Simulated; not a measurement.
# H₂ on a Ti(001) slab cut from the P6_3/mmc phase: a line through a two-coordinate scan, part 3 of 4

How does the energy of H₂ on a Ti(001) slab cut from the P6_3/mmc phase (16 atoms of substrate and one adsorbate in a 2 × 2 cell) vary with height of the H2 axis above the plane of Ti13, at distance H17-H18 = 0.750 Å?

DFT PBE, scalar-relativistic, plane waves, PAW.

**6. Changed: occupations.width 0.15**

Contents of input.yaml:

```yaml
crystal:
  lattice:
    - [5.8769161223, 0.0, 0.0]
    - [-2.9384580611, 5.0895586578, 0.0]
    - [0.0, 0.0, 24.904613375]
  atoms:
    - { symbol: Ti, position: [0.3333333333, 0.1666666667, 0.1606128126] }
    - { symbol: Ti, position: [0.3333333333, 0.6666666667, 0.1606128126] }
    - { symbol: Ti, position: [0.8333333333, 0.1666666667, 0.1606128126] }
    - { symbol: Ti, position: [0.8333333333, 0.6666666667, 0.1606128126] }
    - { symbol: Ti, position: [0.1666666667, 0.3333333333, 0.2539817387] }
    - { symbol: Ti, position: [0.1666666667, 0.8333333333, 0.2539817387] }
    - { symbol: Ti, position: [0.6666666667, 0.3333333333, 0.2539817387] }
    - { symbol: Ti, position: [0.6666666667, 0.8333333333, 0.2539817387] }
    - { symbol: Ti, position: [0.3333333333, 0.1666666667, 0.3510181661] }
    - { symbol: Ti, position: [0.3333333333, 0.6666666667, 0.3510181661] }
    - { symbol: Ti, position: [0.8333333333, 0.1666666667, 0.3510181661] }
    - { symbol: Ti, position: [0.8333333333, 0.6666666667, 0.3510181661] }
    - { symbol: Ti, position: [0.1666666667, 0.3333333333, 0.437855156] }
    - { symbol: Ti, position: [0.1666666667, 0.8333333333, 0.437855156] }
    - { symbol: Ti, position: [0.6666666667, 0.3333333333, 0.437855156] }
    - { symbol: Ti, position: [0.6666666667, 0.8333333333, 0.437855156] }
    - { symbol: H, position: [-0.063808976, 0.0, 0.4816221474] }
    - { symbol: H, position: [0.063808976, 0.0, 0.4816221474] }
basis:
  ecutwfc: 420
kpoints:
  mp_grid: { grid: [6, 6, 1] }
hamiltonian:
  xc: pbe
scf:
  occupations: { method: gaussian, width: 0.15 }
output:
  forces: true
  eigenvalues: true
efield:
  axis: 3
  dipole_correction: true
  ramp_width: 0.04
```

Started as:

```bash
$ dft run input.yaml --threads 4 --pin off --max-ram 12288MiB --backend cpu --events-out ev --progress --plain --runs-dir out
```

Log:

```text
Warning: RAYON_NUM_THREADS=4 ignored (pool sized by the plan → 4); use --threads N
[... 9 set-up lines as earlier in the session ...]
Crystal: 18 atoms, lattice volume = 744.920 Å³
Basis set: ecut = 420 eV, 14519 PW (Γ), exchange–correlation on 80×80×360 points (8 copies of the dense FFT grid, shifted against one another)
Bands: 117, of which v1, the nominal top of the filled ones, is band 97 counted from 1 (96 counted from 0)
[... 2 set-up lines as earlier in the session ...]
k-points: 13 of 36 (time reversal used)
[... 8 set-up lines as earlier in the session ...]
SCF iter   1: F=—  HF=-40018.592304 eV  |F-HF|=—  |Δ(HF+E_count)|=         —  Δρ=9.89e-3  dr2=8.37e0  ethr=1.77e-3  p=0.059 e·Å  D=1.44e-2 V/Å  ΔV_dip=-0.36 eV  dr2_dipole=3.66e0  V_vac-E_F(+/−)=3.77/4.13 eV  ⟨swp⟩=9.2  Hψ=7067  notcnv=0
efield: sawtooth ramp at fractional position 0.8011 (placed from the atoms, in the widest stretch of the axis that holds none; the zero of the levels goes with the place), width 0.0400; the density the first Hamiltonian is built on has a dipole p = 0.059 e·Å; the dipole correction subtracts the counter field D = 1.44e-2 V/Å, which shifts the + side's vacuum level by -0.36 eV against the − side's; the planar-averaged density in the ramp window peaks in size at 5.4e-5 e/Å³
preconditioner: auto → LDOS  [metal: Δε(μ)=0.007 eV  Ē_g=2.386 eV  σ=0.150 eV  W_gap=0.03  n_scr=124 (ndim 8)  ℏωp=11.1 eV  f_vac=0.552  D(μ)=28.33/eV (n_scr^D=254)  β→1.0]
SCF iter   2: F=—  HF=-40018.465880 eV  |F-HF|=—  |Δ(HF+E_count)|=   1.26e-1  Δρ=3.93e-3  dr2=1.86e-1  ethr=1.77e-3  p=0.033 e·Å  D=7.95e-3 V/Å  ΔV_dip=-0.20 eV  dr2_dipole=5.93e-3  V_vac-E_F(+/−)=4.20/4.40 eV  ⟨swp⟩=2.0  Hψ=1943  notcnv=0  defer=12
SCF iter   3: F=—  HF=-40018.471245 eV  |F-HF|=—  |Δ(HF+E_count)|=   5.37e-3  Δρ=2.07e-3  dr2=7.83e-2  ethr=9.61e-5  p=0.038 e·Å  D=9.32e-3 V/Å  ΔV_dip=-0.23 eV  dr2_dipole=6.90e-3  V_vac-E_F(+/−)=4.18/4.42 eV  ⟨swp⟩=2.3  Hψ=2259  notcnv=0  defer=12
SCF iter   4: F=—  HF=-40018.468050 eV  |F-HF|=—  |Δ(HF+E_count)|=   3.20e-3  Δρ=3.81e-4  dr2=5.38e-3  ethr=4.03e-5  p=0.039 e·Å  D=9.51e-3 V/Å  ΔV_dip=-0.24 eV  dr2_dipole=1.74e-3  V_vac-E_F(+/−)=4.20/4.44 eV  ⟨swp⟩=2.0  Hψ=1749  notcnv=0  defer=12
SCF iter   5: F=—  HF=-40018.468369 eV  |F-HF|=—  |Δ(HF+E_count)|=   3.19e-4  Δρ=1.97e-4  dr2=6.47e-4  ethr=2.77e-6  p=0.040 e·Å  D=9.76e-3 V/Å  ΔV_dip=-0.24 eV  dr2_dipole=7.03e-5  V_vac-E_F(+/−)=4.21/4.45 eV  ⟨swp⟩=2.2  Hψ=1933  notcnv=0  defer=12
SCF iter   6: F=—  HF=-40018.468448 eV  |F-HF|=—  |Δ(HF+E_count)|=   7.94e-5  Δρ=6.65e-5  dr2=6.25e-5  ethr=3.33e-7  p=0.041 e·Å  D=9.92e-3 V/Å  ΔV_dip=-0.25 eV  dr2_dipole=1.87e-6  V_vac-E_F(+/−)=4.21/4.46 eV  ⟨swp⟩=2.2  Hψ=2019  notcnv=0  defer=12
SCF iter   7: F=—  HF=-40018.468456 eV  |F-HF|=—  |Δ(HF+E_count)|=   8.03e-6  Δρ=2.74e-5  dr2=1.02e-5  ethr=3.22e-8  p=0.041 e·Å  D=9.99e-3 V/Å  ΔV_dip=-0.25 eV  dr2_dipole=1.87e-7  V_vac-E_F(+/−)=4.21/4.46 eV  ⟨swp⟩=2.3  Hψ=1980  notcnv=0  defer=1
SCF iter   8: F=—  HF=-40018.468460 eV  |F-HF|=—  |Δ(HF+E_count)|=   4.00e-6  Δρ=1.07e-5  dr2=1.63e-6  ethr=5.25e-9  p=0.041 e·Å  D=1.00e-2 V/Å  ΔV_dip=-0.25 eV  dr2_dipole=4.13e-8  V_vac-E_F(+/−)=4.21/4.46 eV  ⟨swp⟩=2.2  Hψ=1972  notcnv=0  defer=1
SCF iter   9: F=—  HF=-40018.468461 eV  |F-HF|=—  |Δ(HF+E_count)|=   5.10e-7  Δρ=3.56e-6  dr2=1.38e-7  ethr=8.41e-10  p=0.041 e·Å  D=1.00e-2 V/Å  ΔV_dip=-0.25 eV  dr2_dipole=3.11e-9  V_vac-E_F(+/−)=4.21/4.46 eV  ⟨swp⟩=2.5  Hψ=1992  notcnv=0  defer=1
SCF iter  10: F=-40018.468461 eV  HF=-40018.468461 eV  |F-HF|=2.10e-8  |Δ(HF+E_count)|=   1.22e-7  Δρ=1.60e-6  dr2=2.34e-8  ethr=5.15e-11  p=0.041 e·Å  D=1.00e-2 V/Å  ΔV_dip=-0.25 eV  dr2_dipole=3.77e-10  V_vac-E_F(+/−)=4.21/4.46 eV  ⟨swp⟩=15.7  Hψ=5989  notcnv=0
SCF 1 converged in 10 iterations: F = -40018.468461 eV  dr2 = 2.34e-8
SCF converged after 10 iterations
Free energy (F): -40018.468461 eV
Harris-Foulkes:  -40018.468461 eV  (|F-HF|=2.10e-8)
Internal energy: -40018.117341 eV  (E = F + TS)
E sigma→0 (E₀):  -40018.292901 eV
Entropy (-TS):   -0.351120 eV (-19.507 meV/atom)
Fermi energy:    2.448375 eV
Dipole field:    D = 0.010016 V/Å  (p = 0.041233 e·Å, saw-weighted, corrected)
Work function:   Φ+ = 4.2151 eV   Φ− = 4.4646 eV
Levels:          The Fermi level and band energies are counted from a zero that moves with the ramp; work functions are not
--- Per-component energies (eV) ---
  E_band       = -4625.747621
  E_kinetic    = 4380.274569
  E_local      = -202282.469505  (includes V_loc(G=0)·N_el)
  E_nonlocal   = 139.899538
  E_hartree    = 98919.455910
  E_xc         = -1569.823448
  E_vxc        = -1963.835441  (∫ρ·V_xc dr)
  E_paw        = -16764.926204  (= ΣΔE_a)
  E_vpaw       = -2739.429687  (= ΣTr[D̂ρ^β])
  E_aug_tail   = -0.000797  (compensation charges beyond the density's cutoff)
  E_efield     = 0.000206  (sawtooth field / dipole correction)
  E_vefield    = 0.890212  (∫n·V_field dr)
  E_ewald      = 77159.472390
  E_smearing   = -0.351120  (= −TS)
  E_closure    = -0.000000  (closes the sum)
  Σ components = -40018.468461   (vs F -40018.468461, Δ=0.00e0)
--- Forces (eV/Å), atoms counted from 1 ---
  atom   1  Ti     0.00092439    -0.00189734     0.58722472
  atom   2  Ti     0.00000000     0.00370152     0.58570274
  atom   3  Ti    -0.00092439    -0.00189734     0.58722472
  atom   4  Ti     0.00000000     0.00517336     0.58735539
  atom   5  Ti     0.00000000     0.00089435    -0.60819746
  atom   6  Ti     0.00629547     0.00019149    -0.59084581
  atom   7  Ti    -0.00000000    -0.00298149    -0.58868827
  atom   8  Ti    -0.00629547     0.00019149    -0.59084581
  atom   9  Ti     0.00750351     0.01964596    -0.06611587
  atom  10  Ti    -0.00000000    -0.05849386    -0.33501857
  atom  11  Ti    -0.00750351     0.01964596    -0.06611587
  atom  12  Ti     0.00000000     0.02815639    -0.01238616
  atom  13  Ti    -0.00000000    -0.14841880     0.39776018
  atom  14  Ti     1.34730571    -0.85216715    -0.98408308
  atom  15  Ti    -0.00000000    -0.17786917     0.23971406
  atom  16  Ti    -1.34730571    -0.85216715    -0.98408308
  atom  17  H     -3.12495616     1.00913957     0.92072586
  atom  18  H      3.12495616     1.00913957     0.92072586
  max |Σ_I F_I| component: 5.36e-5 eV/Å
--- Band table (eV; the first three rows and the last of 13) ---
  k-point 0: bands = ["-54.4894", "-54.4145", "-54.4139", "-54.4104", "-54.3599", "-54.2960", "-54.2908", "-54.2272", "-54.2259", "-54.2235", "-54.2151", "-54.1824", "-54.1754", "-54.1471", "-54.1401", "-54.1367", "-30.9504", "-30.9382", "-30.9356", "-30.9351", "-30.8837", "-30.8768", "-30.8696", "-30.8682", "-30.8522", "-30.8410", "-30.8331", "-30.8210", "-30.7867", "-30.7846", "-30.6615", "-30.6562", "-30.6555", "-30.5654", "-30.5652", "-30.5646", "-30.5629", "-30.5578", "-30.5293", "-30.5261", "-30.4723", "-30.4522", "-30.4521", "-30.4473", "-30.4403", "-30.4279", "-30.4220", "-30.4092", "-30.3831", "-30.3794", "-30.3653", "-30.3504", "-30.3401", "-30.3357", "-30.3043", "-30.2911", "-30.2806", "-30.2793", "-30.2788", "-30.2691", "-30.2677", "-30.2493", "-30.1919", "-30.1881", "-7.8638", "-3.2482", "-2.1807", "-0.9378", "-0.2857", "-0.0618", "-0.0572", "-0.0424", "0.0572", "0.1062", "0.1674", "0.2744", "0.3116", "0.3283", "0.4366", "0.4604", "0.5575", "1.0407", "1.0421", "1.1845", "1.3324", "1.3495", "1.4237", "1.6482", "1.7026", "1.7146", "2.2284", "2.3590", "2.4453", "2.5180", "2.6862", "2.7622", "2.8596", "2.9124", "2.9363", "3.0306", "3.0966", "3.1275", "3.1282", "3.1562", "3.1636", "3.1637", "3.2404", "3.2657", "3.3171", "3.4381", "3.4908", "3.5068", "3.5157", "3.5213", "3.5886", "3.5928", "3.6355"]
  k-point 1: bands = ["-54.4843", "-54.4184", "-54.4145", "-54.4111", "-54.3559", "-54.2943", "-54.2881", "-54.2311", "-54.2259", "-54.2257", "-54.2164", "-54.1825", "-54.1754", "-54.1475", "-54.1400", "-54.1374", "-30.9393", "-30.9208", "-30.9183", "-30.9085", "-30.8729", "-30.8660", "-30.8579", "-30.8550", "-30.8384", "-30.8219", "-30.8179", "-30.8094", "-30.7755", "-30.7748", "-30.6562", "-30.6500", "-30.6461", "-30.5893", "-30.5876", "-30.5615", "-30.5577", "-30.5539", "-30.5361", "-30.5256", "-30.5008", "-30.4765", "-30.4598", "-30.4530", "-30.4345", "-30.4342", "-30.4231", "-30.4040", "-30.4004", "-30.3901", "-30.3713", "-30.3551", "-30.3321", "-30.3239", "-30.3161", "-30.3115", "-30.3080", "-30.2957", "-30.2841", "-30.2691", "-30.2607", "-30.2547", "-30.2158", "-30.1967", "-7.8485", "-3.0639", "-2.0120", "-0.7807", "-0.2372", "-0.1325", "0.0067", "0.0153", "0.0444", "0.1472", "0.2329", "0.3097", "0.3500", "0.4043", "0.6017", "0.6212", "0.6908", "1.1079", "1.1101", "1.2205", "1.4062", "1.4202", "1.4956", "1.6608", "1.6946", "1.7374", "2.1642", "2.3394", "2.4212", "2.5088", "2.6127", "2.6664", "2.6786", "2.7679", "2.8124", "2.8447", "2.9526", "3.0027", "3.0806", "3.1570", "3.1791", "3.2097", "3.2557", "3.2839", "3.2866", "3.3072", "3.3643", "3.3646", "3.4161", "3.4601", "3.4635", "3.5316", "3.5694"]
  k-point 2: bands = ["-54.4705", "-54.4322", "-54.4146", "-54.4113", "-54.3470", "-54.2928", "-54.2776", "-54.2437", "-54.2318", "-54.2260", "-54.2178", "-54.1826", "-54.1735", "-54.1494", "-54.1399", "-54.1389", "-30.9098", "-30.8807", "-30.8780", "-30.8607", "-30.8521", "-30.8411", "-30.8352", "-30.8184", "-30.8095", "-30.7908", "-30.7853", "-30.7744", "-30.7490", "-30.7236", "-30.6615", "-30.6548", "-30.6166", "-30.6126", "-30.6047", "-30.6010", "-30.5721", "-30.5389", "-30.5374", "-30.5356", "-30.5269", "-30.5222", "-30.4832", "-30.4805", "-30.4552", "-30.4400", "-30.4236", "-30.4144", "-30.4125", "-30.4068", "-30.3915", "-30.3825", "-30.3553", "-30.3368", "-30.3348", "-30.3188", "-30.3187", "-30.3017", "-30.2988", "-30.2925", "-30.2850", "-30.2529", "-30.2509", "-30.2101", "-7.8178", "-2.5371", "-1.5417", "-0.8879", "-0.3886", "-0.2463", "0.1818", "0.1875", "0.2695", "0.3727", "0.3900", "0.4499", "0.5969", "0.6254", "0.8315", "0.9529", "1.0124", "1.2766", "1.2975", "1.3549", "1.5350", "1.5903", "1.6336", "1.6752", "1.7092", "1.7736", "1.9088", "2.1331", "2.1950", "2.2859", "2.3671", "2.4150", "2.4548", "2.4974", "2.6022", "2.6323", "2.6631", "2.7091", "2.8253", "2.8640", "2.8976", "2.9207", "3.0666", "3.1271", "3.1536", "3.1817", "3.1831", "3.2096", "3.3084", "3.3238", "3.3566", "3.4296", "3.5423"]
  k-point 12: bands = ["-54.4584", "-54.4394", "-54.4251", "-54.4058", "-54.3326", "-54.3122", "-54.2662", "-54.2489", "-54.2346", "-54.2144", "-54.2109", "-54.2048", "-54.1598", "-54.1576", "-54.1436", "-54.1356", "-30.8856", "-30.8570", "-30.8544", "-30.8506", "-30.8396", "-30.8290", "-30.8186", "-30.8078", "-30.7819", "-30.7713", "-30.7598", "-30.7431", "-30.7165", "-30.7127", "-30.6734", "-30.6622", "-30.6449", "-30.6333", "-30.5905", "-30.5802", "-30.5732", "-30.5667", "-30.5397", "-30.5292", "-30.5282", "-30.5131", "-30.5069", "-30.5013", "-30.4751", "-30.4678", "-30.4455", "-30.4418", "-30.4246", "-30.4109", "-30.3872", "-30.3812", "-30.3661", "-30.3605", "-30.3564", "-30.3315", "-30.3221", "-30.3098", "-30.2953", "-30.2924", "-30.2770", "-30.2631", "-30.2472", "-30.2273", "-7.8011", "-2.0515", "-1.2203", "-1.1185", "-0.4810", "-0.4543", "-0.0332", "0.0940", "0.4259", "0.6167", "0.6797", "0.7161", "0.7987", "0.9327", "0.9677", "1.1652", "1.2084", "1.3423", "1.4379", "1.4668", "1.5503", "1.6328", "1.6683", "1.6931", "1.7260", "1.7825", "1.8073", "1.9011", "2.0368", "2.0674", "2.0973", "2.2459", "2.2645", "2.3514", "2.3873", "2.4354", "2.4670", "2.6257", "2.6573", "2.7510", "2.7719", "2.8278", "2.8623", "2.8901", "3.0105", "3.0531", "3.1693", "3.2208", "3.2827", "3.3566", "3.4573", "3.5659", "3.5893"]
```

It took 51 s on 4 threads of Arm Neoverse N1, shared host; peak memory 2.1 GiB.

```
    run     ending        energy change  gap (eV)  force (eV/Å)  cycles  time
 step 5  converged                    0      0.00          3.43      10  50 s
variant  converged  -0.6 meV/atom (σ→0)      0.00          3.41      10  51 s
```

Changing the smearing moves the energy by -0.6 meV/atom (σ→0 values).

**7. The run at (0.750 Å, 1.41 Å)**

Contents of input.yaml:

```yaml
crystal:
  lattice:
    - [5.8769161223, 0.0, 0.0]
    - [-2.9384580611, 5.0895586578, 0.0]
    - [0.0, 0.0, 24.904613375]
  atoms:
    - { symbol: Ti, position: [0.3333333333, 0.1666666667, 0.1606128126] }
    - { symbol: Ti, position: [0.3333333333, 0.6666666667, 0.1606128126] }
    - { symbol: Ti, position: [0.8333333333, 0.1666666667, 0.1606128126] }
    - { symbol: Ti, position: [0.8333333333, 0.6666666667, 0.1606128126] }
    - { symbol: Ti, position: [0.1666666667, 0.3333333333, 0.2539817387] }
    - { symbol: Ti, position: [0.1666666667, 0.8333333333, 0.2539817387] }
    - { symbol: Ti, position: [0.6666666667, 0.3333333333, 0.2539817387] }
    - { symbol: Ti, position: [0.6666666667, 0.8333333333, 0.2539817387] }
    - { symbol: Ti, position: [0.3333333333, 0.1666666667, 0.3510181661] }
    - { symbol: Ti, position: [0.3333333333, 0.6666666667, 0.3510181661] }
    - { symbol: Ti, position: [0.8333333333, 0.1666666667, 0.3510181661] }
    - { symbol: Ti, position: [0.8333333333, 0.6666666667, 0.3510181661] }
    - { symbol: Ti, position: [0.1666666667, 0.3333333333, 0.437855156] }
    - { symbol: Ti, position: [0.1666666667, 0.8333333333, 0.437855156] }
    - { symbol: Ti, position: [0.6666666667, 0.3333333333, 0.437855156] }
    - { symbol: Ti, position: [0.6666666667, 0.8333333333, 0.437855156] }
    - { symbol: H, position: [-0.063808976, 0.0, 0.4944711725] }
    - { symbol: H, position: [0.063808976, 0.0, 0.4944711725] }
basis:
  ecutwfc: 420
kpoints:
  mp_grid: { grid: [6, 6, 1] }
hamiltonian:
  xc: pbe
scf:
  occupations: { method: gaussian, width: 0.1 }
output:
  forces: true
  eigenvalues: true
efield:
  axis: 3
  dipole_correction: true
  ramp_width: 0.04
```

Started as:

```bash
$ dft run input.yaml --threads 4 --pin off --max-ram 12288MiB --backend cpu --events-out ev --progress --plain --runs-dir out
```

Log (excerpt; [...] marks lines left out):

```text
[...]
SCF converged after 10 iterations
Free energy (F): -40018.716091 eV
[...]
E sigma→0 (E₀):  -40018.629323 eV
Entropy (-TS):   -0.173535 eV (-9.641 meV/atom)
Fermi energy:    2.479462 eV
Dipole field:    D = 0.013497 V/Å  (p = 0.055563 e·Å, saw-weighted, corrected)
Work function:   Φ+ = 4.1392 eV   Φ− = 4.4753 eV
[...]
  atom   2  Ti     0.00000000     0.00655511     0.58863448
  atom   3  Ti     0.00177969    -0.00398628     0.59634090
  atom   4  Ti     0.00000000     0.01259256     0.58799288
  atom   5  Ti    -0.00000000    -0.00676270    -0.60217747
  atom   6  Ti     0.01130179     0.00137779    -0.59228730
  atom   7  Ti    -0.00000000    -0.01118042    -0.58288283
  atom   8  Ti    -0.01130179     0.00137779    -0.59228730
[...]
--- Band table (eV; the first three rows and the last of 13) ---
[...]
```

Run time: 50 s. Hardware: 4 threads of Arm Neoverse N1, shared host; peak memory 2.1 GiB.

From the log: work function 4.14 eV (top face), 4.48 eV (bottom face); dipole along +c 0.056 e·Å per cell.

**8. Grid point (0.750 Å, 1.73 Å)**

Changes to input.yaml since step 7:

```diff
@@ -22,4 +22,4 @@
     - { symbol: Ti, position: [0.6666666667, 0.8333333333, 0.437855156] }
-    - { symbol: H, position: [-0.063808976, 0.0, 0.4944711725] }
-    - { symbol: H, position: [0.063808976, 0.0, 0.4944711725] }
+    - { symbol: H, position: [-0.063808976, 0.0, 0.5073201975] }
+    - { symbol: H, position: [0.063808976, 0.0, 0.5073201975] }
 basis:
```

Started as:

```bash
$ dft run input.yaml --threads 4 --pin off --max-ram 12288MiB --backend cpu --events-out ev --progress --plain --runs-dir out
```

Log (excerpt; [...] marks lines left out):

```text
[...]
SCF converged after 10 iterations
Free energy (F): -40018.754695 eV
[...]
E sigma→0 (E₀):  -40018.668838 eV
Entropy (-TS):   -0.171713 eV (-9.540 meV/atom)
Fermi energy:    2.533013 eV
Dipole field:    D = 0.018514 V/Å  (p = 0.076215 e·Å, saw-weighted, corrected)
Work function:   Φ+ = 4.0094 eV   Φ− = 4.4705 eV
[...]
  atom   2  Ti     0.00000000     0.00483140     0.58342682
  atom   3  Ti    -0.00214414    -0.00048383     0.59372048
  atom   4  Ti     0.00000000     0.00445823     0.58615668
  atom   5  Ti     0.00000000     0.01067128    -0.58967218
  atom   6  Ti     0.02170122    -0.00758995    -0.58178229
  atom   7  Ti    -0.00000000    -0.00719949    -0.56736045
  atom   8  Ti    -0.02170122    -0.00758995    -0.58178229
[...]
--- Band table (eV; the first three rows and the last of 13) ---
[...]
```

Run time: 50 s. Hardware: 4 threads of Arm Neoverse N1, shared host; peak memory 2.1 GiB.

Read from this run: work function 4.01 eV (top face), 4.47 eV (bottom face); dipole along +c 0.076 e·Å per cell.

**9. Grid point (0.750 Å, 2.05 Å)**

Changes to input.yaml since step 8:

```diff
@@ -22,4 +22,4 @@
     - { symbol: Ti, position: [0.6666666667, 0.8333333333, 0.437855156] }
-    - { symbol: H, position: [-0.063808976, 0.0, 0.5073201975] }
-    - { symbol: H, position: [0.063808976, 0.0, 0.5073201975] }
+    - { symbol: H, position: [-0.063808976, 0.0, 0.5201692225] }
+    - { symbol: H, position: [0.063808976, 0.0, 0.5201692225] }
 basis:
```

Started as:

```bash
$ dft run input.yaml --threads 4 --pin off --max-ram 12288MiB --backend cpu --events-out ev --progress --plain --runs-dir out
```

Log (excerpt; [...] marks lines left out):

```text
[...]
SCF converged after 10 iterations
Free energy (F): -40018.712234 eV
[...]
E sigma→0 (E₀):  -40018.626546 eV
Entropy (-TS):   -0.171376 eV (-9.521 meV/atom)
Fermi energy:    2.575525 eV
Dipole field:    D = 0.022754 V/Å  (p = 0.093669 e·Å, saw-weighted, corrected)
Work function:   Φ+ = 3.9011 eV   Φ− = 4.4677 eV
[...]
  atom   2  Ti     0.00000000     0.00305771     0.58800461
  atom   3  Ti    -0.00238011     0.00056432     0.59489263
  atom   4  Ti     0.00000000     0.00084557     0.58947243
  atom   5  Ti     0.00000000     0.02780732    -0.59228280
  atom   6  Ti     0.03135121    -0.01516250    -0.58617751
  atom   7  Ti    -0.00000000    -0.00408778    -0.56095351
  atom   8  Ti    -0.03135121    -0.01516250    -0.58617751
[...]
--- Band table (eV; the first three rows and the last of 13) ---
[...]
```

It took 52 s on 4 threads of Arm Neoverse N1, shared host; peak memory 2.1 GiB.

This gives work function 3.90 eV (top face), 4.47 eV (bottom face); dipole along +c 0.094 e·Å per cell.

(Part 3 of 4 ends here.)
